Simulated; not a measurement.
**C on GaAs (111)**

This session takes GaAs and sets out to find where and how strongly C adsorbs.

Computed with an electronic-structure code (DFT PBEsol, scalar-relativistic, plane waves, PAW, unless a step's input says otherwise).

5 further runs of the same task are left out: 2 that didn't finish, 3 set aside as unsound or not needed.

## Step 1: The system as given

The structure is trigonal, space group P3m1 (No. 156). The conventional cell has a = 4.001 Å, b = 4.001 Å, c = 24.350 Å, α = 90.00°, β = 90.00°, γ = 120.00°. Around As (site symmetry 3m) lie 3 Ga at 2.45 Å. Ga (site symmetry 3m) is surrounded by 4 As at 2.45 Å. Around As (site symmetry 3m) lie 4 Ga at 2.43 to 2.45 Å. Around Ga (site symmetry 3m) lie 4 As at 2.43 to 2.57 Å. As (site symmetry 3m) has 4 Ga at 2.42 to 2.57 Å in its first shell of neighbours. Ga (site symmetry 3m) is surrounded by 3 As at 2.42 Å.

As a file:

```
CELL_PARAMETERS angstrom
4.00100 0.00000 0.00000
-2.00050 3.46497 0.00000
0.00000 0.00000 24.35031
ATOMIC_POSITIONS crystal
As 0.00000 0.00000 0.34907
Ga 0.33333 0.66667 0.38261
As 0.33333 0.66667 0.48323
Ga 0.66667 0.33333 0.51458
As 0.66667 0.33333 0.62026
Ga 0.00000 0.00000 0.64942
```

Planes are indexed in the bulk's conventional cell (F-43m (No. 216)), a = 5.658 Å, b = 5.658 Å, c = 5.658 Å, α = 90.00°, β = 90.00°, γ = 90.00°.

This (111) slab, 7.4 Å thick as cut, with 17 Å of vacuum; its outer planes are Ga (top) and As (bottom), was relaxed beforehand with its lower half held: -25668.5789 eV, work function 3.50 eV (top face), 5.68 eV (bottom face), dipole along +c 0.167 e·Å per cell.

## Step 2: C put at a top (Ga) site

With the adsorbate the run is spin-polarised.

The input, input.yaml:

```yaml
crystal:
  lattice:
    - [4.0010046535, 0.0, 0.0]
    - [-2.0005023268, 3.4649716706, 0.0]
    - [0.0, 0.0, 26.3503148947]
  atoms:
    - { symbol: As, position: [0.0, 0.0, 0.3225767903] }
    - { symbol: Ga, position: [0.3333333333, 0.6666666667, 0.3535707901] }
    - { symbol: As, position: [0.3333333333, 0.6666666667, 0.4465527895] }
    - { symbol: Ga, position: [0.6666666667, 0.3333333333, 0.4755227791] }
    - { symbol: As, position: [0.6666666667, 0.3333333333, 0.5731777124] }
    - { symbol: Ga, position: [0.0, 0.0, 0.600133148] }
    - { symbol: C, position: [0.0, 0.0, 0.675274565], spin: 2.0 }
basis:
  ecutwfc: 420
kpoints:
  mp_grid: { grid: [9, 9, 1] }
hamiltonian:
  xc: pbesol
scf:
  occupations: { method: gaussian, width: 0.05 }
output:
  forces: true
  eigenvalues: true
  populations: true
  write_density: true
  write_potential: true
  elf: true
  volumetric_format: npy
magnetization:
  spin_polarized: true
relax:
  adjacent_minimum: "off"
  f_tol: 0.03
  max_steps: 70
  constraints: [{ sites: [0, 1, 2] }]
efield:
  axis: 3
  dipole_correction: true
  ramp_width: 0.04
```

On the command line:

```
dft run input.yaml --threads 2 --pin off --max-ram 5120MiB --backend cpu --events-out ev --progress --plain --runs-dir out
```

Output:

```text
Warning: RAYON_NUM_THREADS=2 ignored (pool sized by the plan → 2); use --threads N
Engine: dft, aarch64-unknown-linux-gnu
Pseudopotentials: kind: paw
Pseudopotential: As, paw, valence charge 15, recommended cutoff 420 eV (normal), As.paw
Pseudopotential: Ga, paw, valence charge 13, recommended cutoff 420 eV (normal), Ga.paw
Pseudopotential: C, paw, valence charge 4, recommended cutoff 420 eV (normal), C.paw
Functional definition: PBEsol
  exchange = pbesol_x
  correlation = pbesol_c
Crystal: 7 atoms, lattice volume = 365.304 Å³
Basis set: ecut = 420 eV, 7193 PW (Γ), exchange–correlation on 54×54×360 points (8 copies of the dense FFT grid, shifted against one another)
Bands: 54, of which v1, the nominal top of the filled ones, is band 44 counted from 1 (43 counted from 0)
Symmetry: 6 space group operations
k-points: 12 of 81 (time reversal used)
Non-local potential: As, projectors of the file, l = 0: 2, l = 1: 2, l = 2: 3, l = 3: 1
Non-local potential: Ga, projectors of the file, l = 0: 2, l = 1: 2, l = 2: 3, l = 3: 1
Non-local potential: C, projectors of the file, l = 0: 2, l = 1: 2, l = 2: 1
PAW form: soft (Blöchl's): semilocal exchange-correlation on the pseudo side does not see the compensation charge
PAW frozen core: As, regenerated for the run's functional, and the local potential with it (the file was generated under x = pbe(κ = 0.804, μ = 0.2195149727645171), c = pbe(β = 0.06672455060314922))
PAW frozen core: Ga, regenerated for the run's functional, and the local potential with it (the file was generated under x = pbe(κ = 0.804, μ = 0.2195149727645171), c = pbe(β = 0.06672455060314922))
PAW frozen core: C, regenerated for the run's functional, and the local potential with it (the file was generated under x = pbe(κ = 0.804, μ = 0.2195149727645171), c = pbe(β = 0.06672455060314922))
PAW one-centre angular grid: As, 590 points (default); XC on 64 Gauss nodes
PAW one-centre angular grid: Ga, 590 points (default); XC on 64 Gauss nodes
PAW one-centre angular grid: C, 110 points (default); XC on 64 Gauss nodes
Initial density: superposition of atomic densities (neutral atoms: chi_scale 0, normalization atom)
Starting moments: Σ|m| = 2 μB on 1 of 7 sites
Initial wavefunctions: pseudopotential atomic-orbital guess
Functional: x = pbesol(κ = 0.804, μ = 0.12345679012345678), c = pbesol(β = 0.046)
SCF iter   1: F=—  HF=-25909.762229 eV  |F-HF|=—  |Δ(HF+E_count)|=         —  Δρ=1.37e-2 (↑1.37e-2 ↓1.10e-2)  dr2=2.97e0  dr2_m=8.94e-2  M=2.249 μB ∫|m|=2.678 μB  β_m=1.00  ethr=3.10e-3  p=-0.000 e·Å  D=-4.14e-6 V/Å  ΔV_dip=0.00 eV  dr2_dipole=1.71e-1  V_vac-E_F(+/−)=6.74/6.74 eV  ⟨swp⟩=6.9  Hψ=5439  notcnv=0  defer=9
efield: sawtooth ramp at fractional position 0.9789 (placed from the atoms, in the widest stretch of the axis that holds none; the zero of the levels goes with the place), width 0.0400; the density the first Hamiltonian is built on has a dipole p = -0.000 e·Å; the dipole correction subtracts the counter field D = -4.14e-6 V/Å, which shifts the + side's vacuum level by +0.00 eV against the − side's; the planar-averaged density in the ramp window peaks in size at 8.0e-6 e/Å³
preconditioner: auto → LDOS  [metal: Δε(μ)=0.022 eV  Ē_g=13.128 eV  σ=0.050 eV  W_gap=0.24  n_scr=72 (ndim 8)  ℏωp=14.8 eV  f_vac=0.544  D(μ)=8.04/eV (n_scr^D=58)]
spin=Collinear: LDOS preconditioning applied to the charge; magnetization (m = ρ↑ − ρ↓) channel mixes plain (no charge-response kernel on spin).
SCF iter   2: F=—  HF=-25909.522437 eV  |F-HF|=—  |Δ(HF+E_count)|=   2.40e-1  Δρ=1.04e-2 (↑1.04e-2 ↓7.45e-3)  dr2=2.05e0  dr2_m=4.10e-2  M=2.177 μB ∫|m|=2.964 μB  β_m=1.00  ethr=3.10e-3  p=-0.005 e·Å  D=-2.46e-3 V/Å  ΔV_dip=0.06 eV  dr2_dipole=3.87e-1  V_vac-E_F(+/−)=6.65/6.58 eV  ⟨swp⟩=2.0  Hψ=1655  notcnv=0  defer=95  κ⁻¹=1.0e0(r=1)
[... 32 lines left out ...]
SCF converged after 10 iterations
Magnetization: 2.1609 μB (45.0804 up, 42.9196 down)
Absolute magnetization: 2.8873 μB (∫|ρ↑−ρ↓|, with the PAW one-centre terms)
Spin contamination: 0.4264 ħ² per cell (⟨S²⟩ above its minimum at these occupations)
Per-site moments (μB) at R_I (Å): [(-0.10501377935627962, 1.0106682979665698), (-0.005782021409571499, 1.0106682975381336), (-0.03454587053091005, 1.0098841439496875), (0.012082215411515378, 1.0098841439496875), (0.037674294308657624, 1.0115002693524915), (0.037705132280085825, 0.8085495059818052), (1.28037839059386, 0.8085495059818052)]
Free energy (F): -25909.349636 eV
Harris-Foulkes:  -25909.349636 eV  (|F-HF|=7.21e-9)
Internal energy: -25909.341723 eV  (E = F + TS)
E sigma→0 (E₀):  -25909.345679 eV
Entropy (-TS):   -0.007913 eV (-1.130 meV/atom)
Fermi energy:    -0.493792 eV
Dipole field:    D = -0.018357 V/Å  (p = -0.037058 e·Å, saw-weighted, corrected)
Work function:   Φ+ = 6.1108 eV   Φ− = 5.6271 eV
Levels:          The Fermi level and band energies are counted from a zero that moves with the ramp; work functions are not
--- Per-component energies (eV) ---
  E_band       = -1668.270832
  E_kinetic    = 734.111893
  E_local      = -96404.760520  (includes V_loc(G=0)·N_el)
  E_nonlocal   = -699.759855
  E_hartree    = 47855.420542
  E_xc         = -484.131932
  E_vxc        = -464.368062  (∫ρ·V_xc dr)
  E_paw        = -11320.045114  (= ΣΔE_a)
  E_vpaw       = -543.152909  (= ΣTr[D̂ρ^β])
  E_aug_tail   = -0.000345  (compensation charges beyond the density's cutoff)
  E_efield     = 0.000340  (sawtooth field / dipole correction)
  E_vefield    = -1.192380  (∫n·V_field dr)
  E_ewald      = 34404.313949
  E_core_change = 5.509320  (= ΣΔE_core)
  E_smearing   = -0.007913  (= −TS)
  E_closure    = -0.000000  (closes the sum)
  Σ components = -25909.349636   (vs F -25909.349636, Δ=0.00e0)
--- Forces (eV/Å), atoms counted from 1 ---
  atom   1  As     0.00000000    -0.00000000     0.00672639
  atom   2  Ga    -0.00000000     0.00000000    -0.30559620
  atom   3  As     0.00000000    -0.00000000     0.29790256
  atom   4  Ga     0.00000000     0.00000000     0.00266204
  atom   5  As     0.00000000     0.00000000    -0.00510731
  atom   6  Ga    -0.00000000     0.00000000    -0.00516906
  atom   7  C     -0.00000000     0.00000000     0.00855624
  max |Σ_I F_I| component: 2.53e-5 eV/Å
--- Band table (eV; the first three rows and the last of 24) ---
[... 4 lines left out ...]
--- Relaxed structure (4 steps of the walk, 4 accepted, 0 SCFs on fresh bases) ---
  F+E_penalty+E_count = -25909.34963557 eV   max|allowed force component| = 8.556e-3 eV/Å
  atoms:
    - { symbol: As, position: [0.0, 0.0, 0.3225767903] }
    - { symbol: Ga, position: [0.33333333333333337, 0.6666666666666666, 0.3535707901] }
    - { symbol: As, position: [0.33333333333333337, 0.6666666666666666, 0.44655278950000005] }
    - { symbol: Ga, position: [0.6666666666666666, 0.3333333333333333, 0.4773296851745144] }
    - { symbol: As, position: [0.6666666666666666, 0.3333333333333333, 0.5709986026858753] }
    - { symbol: Ga, position: [-8.057975564840775e-35, 7.34559663746663e-30, 0.6022214773136926] }
    - { symbol: C, position: [-9.681075269723084e-34, 4.690758145720491e-30, 0.6766084446928033] }
--- Löwdin populations: 7 sites ---
  site symbol       q [e]    m [muB]
     0     As     14.9920    -0.2651
     1     Ga     12.9890     0.0093
     2     As     14.9508    -0.0699
     3     Ga     12.9777     0.0301
     4     As     14.9593     0.0872
     5     Ga     12.8307     0.0535
     6      C      4.1149     2.2988
  spilling = 0.002108 (of n_electrons = 88.000000)
```

Wall time 1.9 min (2 threads of Arm Neoverse V2, shared host); peak memory 0.83 GiB.

Step by step:

| step | energy from step 1 (eV/cell) | largest force component (eV/Å) |
| --- | --- | --- |
| 1 | 0.0000 | 0.8461 |
| 2 | -0.0498 | 0.2076 |
| 3 | -0.0518 | 0.0958 |
| 4 | -0.0522 | 0.0086 |

Step 1 is the start.

A dipole layer in the vacuum cancels the field that periodic copies would set up if the slab's two faces differ.

Atoms 1, 2, 3 (counted from 1; the input counts from 0) are held at their places.

From the log: work function 6.11 eV (top face), 5.63 eV (bottom face); dipole along +c -0.037 e·Å per cell.

Per atom:

| atom | moment in the atom's sphere (μB) | Löwdin electrons |
| --- | --- | --- |
| As1 | -0.11 | 14.99 |
| Ga2 | -0.01 | 12.99 |
| As3 | -0.03 | 14.95 |
| Ga4 | 0.01 | 12.98 |
| As5 | 0.04 | 14.96 |
| Ga6 | 0.04 | 12.83 |
| C7 | 1.28 | 4.11 |

The Löwdin counts miss 0.19 of the 88 electrons, which the atomic orbitals do not span, so they are no charges.

Density in a lattice plane of the grid's cell (edges 4.00 and 26.35 Å, at 0.000 of the third edge), which holds As and Ga and C.

Ten even steps from '0' (-0.01 e/Å³) to '9' (46.88 e/Å³):
```
000000
000000
000000
000000
000000
000000
000000
900000
000000
000000
000000
000000
000000
000000
000000
000000
000000
000000
000000
000000
```
Columns run along the first of these edges and rows up along the second, over one cell in 6 and 20 even steps from the bottom left corner. Atoms in the plane (fractional): As at (0.00, 0.32), Ga at (1.00, 0.60), C at (1.00, 0.68).

ELF in the same plane.

Ten even steps from ' ' (0.00) to '@' (0.88):
```
            
            
            
            
::..      ..
@@@@**  **@@
@@%%::  ::%%
==::++++++::
::::==++==::
    ::--::  
  ..##%%##..
    ..--..  
++##**--**##
**%%++..++%%
%%**..  ..**
            
            
            
            
            
```
Columns run along the first of these edges and rows up along the second, over one cell in 6 and 20 even steps from the bottom left corner. Atoms in the plane (fractional): As at (0.00, 0.32), Ga at (1.00, 0.60), C at (1.00, 0.68).

Both are smooth fields of the valence electrons: close to the nuclei they are not physical.

Spin density (up less down) in a lattice plane of the grid's cell (edges 4.00 and 26.35 Å, at 0.000 of the third edge), which holds As and Ga and C.

Values in e/Å³, 12 rows by 6 columns:
```
 0.00  0.00  0.00  0.00  0.00  0.00
 0.00  0.00  0.00  0.00  0.00  0.00
 0.00  0.00  0.00  0.00  0.00  0.00
 0.67  0.32  0.04  0.01  0.04  0.32
 0.01  0.00  0.00  0.00  0.00  0.00
 0.00  0.00  0.00  0.00  0.00  0.00
 0.00  0.00  0.00  0.00  0.00  0.00
 0.00 -0.01  0.00  0.00  0.00 -0.01
-0.01  0.00  0.00  0.00  0.00  0.00
 0.00  0.00  0.00  0.00  0.00  0.00
 0.00  0.00  0.00  0.00  0.00  0.00
 0.00  0.00  0.00  0.00  0.00  0.00
```
Columns run along the first of these edges and rows up along the second, over one cell in 6 and 12 even steps from the bottom left corner. Atoms in the plane (fractional): As at (0.00, 0.32), Ga at (1.00, 0.60), C at (1.00, 0.68).

Outside the cores ELF peaks at 0.90 beside C, off the lines to its neighbours, 0.8 Å from C; 0.86 beside As, off the lines to its neighbours, 1.3 Å from As; 0.86 in the shell around C, 0.7 Å from C.

(Part 1 of 4 ends here.)
